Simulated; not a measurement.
**GeBi3 (Fm-3m): relaxation of cell and ions in Python**

What cell does GeBi3 (Fm-3m) relax to? Aim: a relaxation of cell and ions, for GeBi3 (Fm-3m), run from a script.

Computed with an electronic-structure code, driven from Python. Level of theory: DFT LDA, plane waves, PAW.

## (1) The system

Symmetry: Fm-3m, No. 225, cubic system. The conventional cell has a = 7.734 Å, b = 7.734 Å, c = 7.734 Å, α = 90.00°, β = 90.00°, γ = 90.00°. Ge (site symmetry m-3m) is surrounded by 8 Bi at 3.35 Å. Bi (site symmetry -43m) has 4 Ge at 3.35 Å and 4 Bi at 3.35 Å as nearest neighbours. Bi (site symmetry m-3m) is surrounded by 8 Bi at 3.35 Å.

The script holds or builds the structure itself.

## (2) The code

vcrelax.py reads:

```python
import dft as az
from ase import Atoms
from ase.io import write
from ase.neighborlist import neighbor_list
import matplotlib.pyplot as plt
import numpy as np

def edges_and_angles(cell):
    cell = np.asarray(cell)
    a, b, c = np.linalg.norm(cell, axis=1)
    cosines = cell[1] @ cell[2] / (b * c), cell[0] @ cell[2] / (a * c), cell[0] @ cell[1] / (a * b)
    return (a, b, c, *np.degrees(np.arccos(cosines)))

structure = (
    az.Lattice.fcc(7.733642)
    .space_group(225)
    .atom("Ge", (0.0, 0.0, 0.0))
    .atom("Bi", (0.25, 0.75, 0.75))
    .atom("Bi", (0.5, 0.0, 0.0))
    .primitive()
)

calc = structure.calculation()
calc = calc.functional("lda").basis(630)
calc = calc.accuracy("medium").kpoints(7, center="monkhorst-pack")
calc = calc.occupations("Fermi-Dirac", width=0.02)
calc = calc.mixing("msr1", ndim=6, beta=0.4).scf(tolerance=1e-06)
calc = calc.relax(force_tolerance=0.01, pressure=1)
steps = []


def collect(event):
    if event["event"] == "relax_step":
        steps.append(event["data"])


result = calc.session().plan().execute(on_event=collect)
summary = result.report
for s in steps:
    flag = "" if s["accepted"] else "  (rejected)"
    print("step %2d  E = %.5f eV  largest force component = %.4f eV/A%s" % (s["step"], s["lagrangian_ev"], s["allowed_force_max_ev_ang"], flag))

first, last = steps[0], steps[-1]
symbols = [site.symbol for site in result.lattice.sites]
print(f"energy gained {first['lagrangian_ev'] - last['lagrangian_ev']:.4f} eV in {len(steps) - 1} steps")
for label, vectors in (("before", first["cell_ang"]), ("after", result.lattice.cell_ang)):
    print(label, "a b c (A) {:.4f} {:.4f} {:.4f}  angles {:.2f} {:.2f} {:.2f}".format(*edges_and_angles(vectors)), f" V = {abs(np.linalg.det(vectors)):.3f} A^3")
print("final stress xx yy zz (GPa, compression positive):", np.round(np.diag(summary["stress_gpa"]), 3) + 0.0)

final = Atoms(symbols, positions=last["positions_ang"], cell=result.lattice.cell_ang, pbc=True)
i, j, d = neighbor_list("ijd", final, 4.5)
print("neighbours within 1.15 times the shortest distance of each atom (A)")
for atom in range(len(final)):
    near = [m for m in np.argsort(d) if i[m] == atom]
    shell = [m for m in near if d[m] < 1.15 * d[near[0]]]
    print(f"{symbols[atom]}{atom} ({len(shell)}):", ", ".join(f"{symbols[j[m]]} {d[m]:.3f}" for m in shell))

change = np.array(last["positions_ang"]) @ np.linalg.inv(last["cell_ang"]) - np.array(first["positions_ang"]) @ np.linalg.inv(first["cell_ang"])
moved = np.linalg.norm(change @ np.array(last["cell_ang"]), axis=1)
print("displacement within the cell, strain taken out (A):", " ".join(f"{s}:{d:.3f}" for s, d in zip(symbols, moved)))

fig, (top, bottom) = plt.subplots(2, 1, sharex=True, figsize=(4.5, 4))
top.plot([s["lagrangian_ev"] - last["lagrangian_ev"] for s in steps], "o-")
top.set_ylabel("E - E(final) (eV)")
bottom.semilogy([max(s["allowed_force_max_ev_ang"], 1e-6) for s in steps], "s-")
bottom.set(xlabel="step", ylabel="largest force (eV/A)")
fig.tight_layout()
fig.savefig("relax.png", dpi=100)

relaxed = Atoms(symbols, positions=[site.position_ang for site in result.lattice.sites], cell=result.lattice.cell_ang, pbc=True)
write("relaxed.vasp", relaxed, format="vasp")

for key in ("converged", "n_iterations", "n_electrons", "n_kpoints", "n_pw", "n_symmetry_ops", "free_energy_ev", "fermi_energy_ev"):
    print(f"{key:18s} {summary[key]}")

print("doubts on the final state:", summary["published_state_doubts"] or "none")
print("warnings:", sorted({n["data"]["kind"] for n in result.notices if n["data"].get("severity") in ("warning", "doubt")}) or "none")
```

## (3) The input behind the calls

The package turns the script's settings into the engine's input:

```yaml
crystal:
  lattice:
    bravais: fcc
    a: 7.733642
  space_group: 225
  atoms:
    - { symbol: Ge, position: [0.0, 0.0, 0.0] }
    - { symbol: Bi, position: [0.25, 0.75, 0.75] }
    - { symbol: Bi, position: [0.5, 0.0, 0.0] }
  reduce_to_primitive: true
accuracy: medium
basis:
  ecutwfc: 630.0
kpoints:
  mp_grid:
    grid: [7, 7, 7]
    shift: [0.0, 0.0, 0.0]
hamiltonian:
  xc: lda
scf:
  convergence:
    dr2_threshold: 1.0e-06
  mixing:
    algorithm: msr1
    beta: 0.4
    ndim: 6
  occupations:
    method: fermi_dirac
    width: 0.02
relax:
  f_tol: 0.01
  cell:
    p_target: 1.0
```

## (4) The run

Command:

```console
> python vcrelax.py
```

The log of the run, shortened:

```text
DeckWarning: scf.convergence.dr2_threshold = 1e-6 eV is looser than this run's default, which is 1e-7 eV or tighter. The error in the forces grows as the threshold's square root, so leave the key out unless less accurate forces are enough
[...]
step  1  E = -40472.38770 eV  largest force component = 0.0000 eV/A
step  2  E = -40472.43925 eV  largest force component = 0.0000 eV/A
step  3  E = -40472.53832 eV  largest force component = 0.0000 eV/A
step  4  E = -40472.53455 eV  largest force component = 0.0000 eV/A
step  5  E = -40472.53403 eV  largest force component = 0.0000 eV/A
step  6  E = -40472.53380 eV  largest force component = 0.0000 eV/A
energy gained 0.1461 eV in 5 steps
before a b c (A) 5.4685 5.4685 5.4685  angles 60.00 60.00 60.00  V = 115.636 A^3
after a b c (A) 5.2870 5.2870 5.2870  angles 60.00 60.00 60.00  V = 104.501 A^3
final stress xx yy zz (GPa, compression positive): [0.997 0.997 0.997]
neighbours within 1.15 times the shortest distance of each atom (A)
Ge0 (8): Bi 3.238, Bi 3.238, Bi 3.238, Bi 3.238, Bi 3.238, Bi 3.238, Bi 3.238, Bi 3.238
Bi1 (8): Bi 3.238, Ge 3.238, Ge 3.238, Bi 3.238, Bi 3.238, Bi 3.238, Ge 3.238, Ge 3.238
Bi2 (8): Ge 3.238, Bi 3.238, Ge 3.238, Bi 3.238, Ge 3.238, Bi 3.238, Ge 3.238, Bi 3.238
Bi3 (8): Bi 3.238, Bi 3.238, Bi 3.238, Bi 3.238, Bi 3.238, Bi 3.238, Bi 3.238, Bi 3.238
displacement within the cell, strain taken out (A): Ge:0.000 Bi:0.000 Bi:0.000 Bi:0.000
converged          True
n_iterations       2
n_electrons        59.0
n_kpoints          20
n_pw               3719
n_symmetry_ops     48
free_energy_ev     -40472.53379636097
fermi_energy_ev    12.441714158600027
doubts on the final state: none
warnings: none
```

(Warnings from the package without file and line, shortened.)

Wall time 35 s (1 thread of Arm Neoverse V1, shared host); peak memory 0.61 GiB.

File relaxed.vasp afterwards:

```text
Ge Bi
 1.0000000000000000
     0.0000000000000005    3.7384931423931769    3.7384931423931764
     3.7384931423931769    0.0000000000000002    3.7384931423931764
     3.7384931423931769    3.7384931423931764    0.0000000000000000
 Ge  Bi
   1   3
Cartesian
  0.0000000000000000  0.0000000000000000  0.0000000000000000
  1.8692465711965887  1.8692465711965884  1.8692465711965882
  5.6077397135897655  5.6077397135897655  5.6077397135897646
  3.7384931423931773  3.7384931423931769  3.7384931423931764
```

## (5) What the engine kept of the run

The report of the run holds:

```csv
item,value
SCF cycles in all,23
k-points solved,20
plane waves,3719
bands,36
valence electrons,59
free energy (eV),-40472.53380
Fermi level (eV),12.442
pressure (GPa; positive when compressed),1.00
```

## (6) How the relaxation went

Step by step:

| step | energy from step 1 (eV/cell) | largest force component (eV/Å) | pressure (GPa) | volume (Å³) |
| --- | --- | --- | --- | --- |
| 1 | 0.0000 | 0.0000 | -4.76 | 115.64 |
| 2 | -0.0516 | 0.0000 | 5.13 | 99.35 |
| 3 | -0.1506 | 0.0000 | 0.32 | 105.56 |
| 4 | -0.1469 | 0.0000 | 0.94 | 104.59 |
| 5 | -0.1463 | 0.0000 | 1.00 | 104.50 |
| 6 | -0.1461 | 0.0000 | 1.00 | 104.50 |

Step 1 is the start.

Lengths and angles in the start's conventional setting:


|  | before | after | change |
| --- | --- | --- | --- |
| a (Å) | 7.734 | 7.477 | -3.3 % |
| b (Å) | 7.734 | 7.477 | -3.3 % |
| c (Å) | 7.734 | 7.477 | -3.3 % |
| volume (Å³/atom) | 28.91 | 26.13 | -9.6 % |
| shortest distance (Å) | 3.349 | 3.238 | -3.3 % |
| space group (0.01 Å) | Fm-3m | Fm-3m | same |

Forces and stress were held to the start's 48 operations: a distortion of lower symmetry was not tested.

Under a set pressure the enthalpy E + pV is minimised, so E itself may rise.

## (7) Results

| quantity | value |
| --- | --- |
| free energy | -40472.5338 eV (-10118.1334 eV/atom) |
| moves of the relaxation | 4 |
| last largest force component | 0.0000 eV/Å |
| relaxed conventional cell | a = 7.477 Å, b = 7.477 Å, c = 7.477 Å, α = 90.00°, β = 90.00°, γ = 90.00° |
| space group at the end | Fm-3m |

In words: Over 4 moves the cell shrank by 9.6 % in volume under the 1 GPa asked, and the space group stayed Fm-3m. Reading the output:
- The settings weren't tested for convergence.
- Part of the cell is held or a pressure is applied, so the end point needn't be the zero-pressure lattice.
- At a fixed pressure a relaxation lowers the enthalpy F + PV, while F alone can rise.
- An absolute Fermi energy rests on an arbitrary zero of the periodic potential and has no direct meaning.
- Spin-orbit coupling, which matters for elements this heavy, is left out.
- This cell is a computed structure, which may not be the phase found in nature.
